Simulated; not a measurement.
# The series with 28 electrons, Ni to Hs⁸⁰⁺

An exercise on one series of results from a longer session: the logs are not shown, and one member is left open.

Method: Dirac Kohn-Sham, LDA (Slater exchange, Perdew-Wang correlation), spin-unpolarised, spherical densities, finite nucleus; open shells fill j = l - 1/2 first. Code: a radial shooting solver on a logarithmic mesh, Libxc functionals.

## The system

| Quantity | Value |
| --- | --- |
| electrons | 28 |
| ions | Ni, Kr⁸⁺, Ru¹⁶⁺, Te²⁴⁺, Nd³²⁺, Er⁴⁰⁺, Os⁴⁸⁺, Po⁵⁶⁺, U⁶⁴⁺, Fm⁷²⁺, Hs⁸⁰⁺ |
| configuration | NIST ground configuration of each |

Set-up of the first run:

Settings of this run:

```text
Z 28
configuration [Ar] 3d8 4s2
relativity Dirac
functional lda,pw
spin unpolarised
j_filling energy
nucleus finite rms 3.7757 fm
c 137.035999084
```

Steps of the session up to this table: Ni, [Ar] 3d8 4s2; Kr⁸⁺, [Ar] 3d10; Ru¹⁶⁺, [Ar] 3d10; Te²⁴⁺, [Ar] 3d10; Nd³²⁺, [Ar] 3d10; Er⁴⁰⁺, [Ar] 3d10; Os⁴⁸⁺, [Ar] 3d10; Po⁵⁶⁺, [Ar] 3d10; U⁶⁴⁺, [Ar] 3d10; Fm⁷²⁺, [Ar] 3d10; Hs⁸⁰⁺, [Ar] 3d10.

One of the session's tables, all rows but one given; the rest of the session is left out.

```
  ion  E (hartree)  ε(3s1/2) (eV)  ε(3p1/2) (eV)  ε(3p3/2) (eV)  ε(3d3/2) (eV)
   Ni  -1518.10291        -110.45        -72.710        -70.490         -9.266
 Kr⁸⁺  -2768.42238        -397.47        -334.64        -326.60        -216.30
Ru¹⁶⁺  -4431.80292        -923.77        -832.11        -809.17        -646.91
Te²⁴⁺  -6522.09989        -1669.0        -1546.5        -1493.0        -1278.4
Nd³²⁺   -9059.9820        -2642.8        -2487.1        -2378.1        -2110.4
Er⁴⁰⁺  -12073.1276        -3860.9        -3669.5        -3467.0        -3145.1
Os⁴⁸⁺            ?              ?              ?              ?              ?
Po⁵⁶⁺  -19685.7981        -7127.1        -6854.4        -6271.5        -5836.8
 U⁶⁴⁺  -24402.0887        -9247.5        -8928.8        -7997.2        -7503.1
Fm⁷²⁺  -29844.5180       -11766.9       -11399.3        -9946.5        -9390.8
Hs⁸⁰⁺  -36151.6249       -14771.2       -14358.0       -12126.4       -11506.7
```

**Question.** Estimate the row for Os⁴⁸⁺.

**Answer.** E (hartree): -15598.5471; ε(3s1/2) (eV): -5345.5; ε(3p1/2) (eV): -5115.3; ε(3p3/2) (eV): -4763.3; ε(3d3/2) (eV): -4385.8. In the column «E (hartree)» it lies between Po⁵⁶⁺ (-19685.7981) and Er⁴⁰⁺ (-12073.1276).

Cost: 11 timed runs behind this took 0.07 to 0.1 s of wall time each (median 0.08 s), on one thread (processor not recorded).
